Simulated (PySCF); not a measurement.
# PbO (SMILES [O][Pb]) at wB97X/def2-TZVP (core potential)

What is the vertical ionisation energy of PbO at wB97X/def2-TZVP (core potential)? The job is set up through a Python script.

The results are computed with PySCF 2.14.0.

1 further run of the same task is left out (set aside as unsound or not needed). Runs told in other sessions of the task aren't counted.

**What is known from experiment.**

The most precise values concern the v = 5 level of the excited C′ state of ²⁰⁸PbO. Double-resonance laser spectroscopy of the a–C′ band, on isotopically enriched vapour at 973 K, gives a rotational constant B₅ = 0.2395 ± 0.0003 cm⁻¹ [1]. Vibrational averaging puts B₅ below the equilibrium constant of C′. The vibrational energy is G(5) = 2625.1 ± 0.1 cm⁻¹, taking Te = 24947 cm⁻¹ from earlier work [1]; a revised Te would shift G(5) equally in the opposite sense.

Four other states were seen in emission to the ground state X from flames of lead vapour and ozone at 500–600 K [2]. The a–X (0,0) band lies at 15912 cm⁻¹ from a fit to band heads, and the B–X (0,0) head was observed at 22178 cm⁻¹ [2]. The terms linear in v′ are 478.4 cm⁻¹ for a and 502.0 cm⁻¹ for B, with quadratic terms of −2.5 and −3.8 cm⁻¹ [2]. The authors regard earlier literature constants for a, A and B as better determined than their own [2]. Minimum-to-minimum energies lie above the (0,0) positions by roughly 0.01–0.02 eV, since X has the larger zero-point energy.

For A, the part of the emission that follows laser excitation of the ozone gives a (0,0) head at 19708 cm⁻¹ and a linear term of 441.9 cm⁻¹, under a tentative assignment [2]. Individual heads depart from the A and b fits by up to several tens of cm⁻¹ [2].

The b state has a linear term of 441.0 cm⁻¹ and a head at 16297 cm⁻¹ assigned as (0,0) [2]. This assignment is tentative: the numbering rests on band positions without isotope shifts and could be off by a whole vibrational quantum.

Sources

[1] "Preparation and detection of states with simultaneous spin alignment and molecular orientation in PbO" (2008, arXiv:0807.4851)
[2] "A Study of the Chemiluminescence of the Pb + O3 Reactions" (1976, doi:10.6028/jres.080A.018)

The runs below aren't set against these values.

## (1) The system as given

The species is PbO (2 atoms), meant as a singlet with charge 0. SMILES: `[O][Pb]`. The bond length is the measured one.

Bond lengths: O1–Pb2 1.922 Å.

## (2) A single-point energy at wB97X/def2-TZVP (core potential)

The input, run.py:

```python
# PbO
from pyscf import gto, dft

system = gto.M(
    atom=[
    ('O', (0.000000, 0.000000, 0.000000)),
    ('Pb', (0.000000, 0.000000, 1.921813)),
],
    ecp={'Pb': 'def2-svp'},
    basis='def2-tzvp',
    max_memory=1860,
    verbose=3,
    charge=0,
)

calc0 = dft.RKS(system, xc='wb97x')
calc0.grids.level = 5
calc0.conv_tol = 1e-10
calc0.kernel()
if not calc0.converged:
    calc0 = calc0.newton().run(calc0.mo_coeff, calc0.mo_occ)

e_tot = calc0.e_tot
print('Final energy', e_tot)
```

Launch:

```
$ OMP_NUM_THREADS=1 python run.py
```

The log of the run:

```text
converged SCF energy = -268.122929961864
Final energy -268.12292996186386
```

It took 12 s on 1 thread of Arm Neoverse V1, shared host; peak memory 0.37 GiB.

## (3) The doublet cation, same level

The input, calc.py:

```python
from pyscf import gto, dft

mol = gto.M(
    atom='O 0.000000 0.000000 0.000000; Pb 0.000000 0.000000 1.921813',
    spin=1,
    charge=1,
    basis='def2-tzvp',
    ecp={'Pb': 'def2-svp'},
    max_memory=1860,
    verbose=3,
)

mf = dft.UKS(mol)
mf.xc = 'wb97x'
mf.conv_tol = 1e-10
mf.grids.level = 5
mf.kernel()
if not mf.converged:
    mf = mf.newton().run(mf.mo_coeff, mf.mo_occ)

e_final = mf.e_tot
print('E = %.10f Eh' % e_final)
```

Launch:

```
$ OMP_NUM_THREADS=1 python calc.py
```

The log of the run:

```text
WARN: HOMO -0.799124029998269 >= LUMO -0.799124029998266

converged SCF energy = -267.790856571906  <S^2> = 0.75612085  2S+1 = 2.0061115
E = -267.7908565719 Eh
```

Wall time 17 s (1 thread of Arm Neoverse V1, shared host); peak memory 0.38 GiB.

## (4) Results

Level: wB97X/def2-TZVP (core potential).

```
                                          quantity          value
                         singlet PbO: total energy  -268.12293 Eh
                        singlet PbO: dipole moment         5.04 D
                          singlet PbO: HOMO energy       -9.51 eV
                          singlet PbO: LUMO energy       -0.41 eV
                        singlet PbO: HOMO–LUMO gap        9.10 eV
                      doublet cation: total energy  -267.79086 Eh
doublet cation: HOMO energy (highest over α and β)      -17.02 eV
 doublet cation: LUMO energy (lowest over α and β)       -8.85 eV
                              doublet cation: ⟨S²⟩          0.756
vertical ionisation energy (to the doublet cation)       9.036 eV
```

What this shows: The vertical ionisation energy comes to 9.04 eV (872 kJ/mol). −ε(HOMO) before ionisation, 9.51 eV, is 0.47 eV above this ionisation energy.
